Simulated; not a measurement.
# InP: a line through a two-coordinate scan

The task here is to estimate one member of a computed series from the others.

Program: an electronic-structure code. Level of theory: DFT PBE, scalar-relativistic, plane waves, PAW. These are calculated values, not measurements.

16 further runs of the same task are left out: 16 set aside as unsound or not needed.

## The starting structure

The structure is hexagonal, space group P6_3mc (No. 186). The conventional cell has a = 4.208 Å, b = 4.208 Å, c = 6.902 Å, α = 90.00°, β = 90.00°, γ = 120.00°. In (site symmetry 3m) is surrounded by 4 P at 2.58 to 2.59 Å. Around P (site symmetry 3m) lie 4 In at 2.58 to 2.59 Å.

Coordinates:

```cif
data_structure
_symmetry_space_group_name_H-M 'P 1'
_symmetry_Int_Tables_number 1
_cell_length_a 4.2077
_cell_length_b 4.2077
_cell_length_c 6.9024
_cell_angle_alpha 90.000
_cell_angle_beta 90.000
_cell_angle_gamma 120.000
_cell_volume 105.83
loop_
_atom_site_label
_atom_site_type_symbol
_atom_site_fract_x
_atom_site_fract_y
_atom_site_fract_z
_atom_site_occupancy
In1 In 0.66667 0.33333 0.50010 1
In2 In 0.33333 0.66667 0.00010 1
P1 P 0.66667 0.33333 0.87490 1
P2 P 0.33333 0.66667 0.37490 1
```

It goes back to an entry of the Materials Project, which need not be the stable form.

It is the result of an earlier relaxation at this level (volume 26.46 Å³/atom; gap on the mesh: 0.50 eV).

## What is varied

Atoms count from 1 in the order of the input.

The energy is mapped over a free internal coordinate and the cell.

- shift of P3 along [0 0 1], its symmetry partners moved as symmetry demands (measured in the relaxed cell): 7 values from −0.15 to 0.15 Å
- volume per atom at fixed shape: 7 values from 22.75 to 30.16 Å³

Nothing else is relaxed (all other coordinates fixed). Energies count from the relaxed crystal. Points are written as (first, second).

Set-up of the first run:

The input, input.yaml:

```yaml
crystal:
  lattice:
    - [4.141161695, 0.0, 0.0]
    - [-2.0705808475, 3.5863512291, 0.0]
    - [0.0, 0.0, 6.7933145336]
  atoms:
    - { symbol: In, position: [0.6666666667, 0.3333333333, 0.5000998319] }
    - { symbol: In, position: [0.3333333333, 0.6666666667, 9.98319e-05] }
    - { symbol: P, position: [0.6666666667, 0.3333333333, 0.882145003] }
    - { symbol: P, position: [0.3333333333, 0.6666666667, 0.382145003] }
basis:
  ecutwfc: 420
kpoints:
  mp_grid: { grid: [9, 9, 6] }
hamiltonian:
  xc: pbe
  pseudopotentials: { kind: paw, paw: { folder: soft_1 } }
scf:
  occupations: { method: gaussian, width: 0.05 }
output:
  forces: true
  stress: true
  eigenvalues: true
```

The run is started by

```
$ dft run input.yaml --threads 1 --pin off --max-ram 2048MiB --backend cpu --events-out ev --progress --plain --runs-dir out
```

Steps of the session up to this table: Point (0.05 Å, 25.22 Å³); Grid point (0.05 Å, 26.46 Å³); The run at (0.05 Å, 27.69 Å³); The run at (0.05 Å, 28.93 Å³); Grid point (0.05 Å, 30.16 Å³).

One table of the session follows, with a row left open; its other results are not shown here.

```
volume per atom at fixed shape (Å³)  energy (meV/atom)  slope (meV/atom per Å³)  pressure (GPa)  band gap on the k-mesh (eV)  largest force on an atom (eV/Å)
                              22.75                134                      −80            12.8                         1.39                             0.50
                              23.99                 57                      −46             7.4                         1.08                             0.43
                              25.22                 16                      −20             3.3                         0.79                             0.37
                              26.46                  ?                        ?               ?                            ?                                ?
                              27.69                 13                       15            −2.4                         0.27                             0.28
                              28.93                 39                       26            −4.2                         0.14                             0.24
                              30.16                 77                       35            −5.6                         0.10                             0.21
```

**Question.** Estimate the row for volume per atom at fixed shape (Å³) = 26.46.

Worked estimate for «energy (meV/atom)». A straight line through the neighbours (25.22, 16) and (27.69, 13) gives 16 + (13 − 16) × (26.46 − 25.22) / (27.69 − 25.22) = 14.5; a parabola fitted to 4 rows on both sides gives 3.3.

The run gave: energy (meV/atom): 4.2; slope (meV/atom per Å³): 0; pressure (GPa): 0.1; band gap on the k-mesh (eV): 0.52; largest force on an atom (eV/Å): 0.32. In «energy (meV/atom)» the line misses by +10.3 and the parabola by -0.9.

Energies count from the relaxed crystal. Rows without a step come from runs not printed here or follow by symmetry. Slopes come from the forces (and the stress, where the cell changes), not from differences of energies.

**Reading.** The lowest point of the line is at 26.46 Å³, 4.2 meV/atom from the zero. Energies and slopes round the minimum, fitted together, put the minimum at 26.489 Å³, with a curvature of about 14 meV/atom per (Å³)². V·d²E/dV² there is about 59 GPa, a bulk modulus under this line's constraint. The well is lopsided: two grid steps out, the energy rises by 53 meV/atom towards smaller values and 35 meV/atom towards larger ones. The highest point computed, at 22.75 Å³, lies 129 meV/atom above the lowest. This is one cut through a surface in two coordinates; the map's lowest point lies off it. The gap on the mesh closes on part of the grid.

Time and hardware: 7 timed runs behind this (inputs of 4 atoms) took 18 s to 17 min of wall time each (median 23 s), on one thread of Arm Neoverse N1. Of these: PBE single point (5 runs), 18 to 23 s each; PBE cell relaxation, 79 s. This isn't a like-for-like benchmark. The hosts were shared, and the program was a development build.
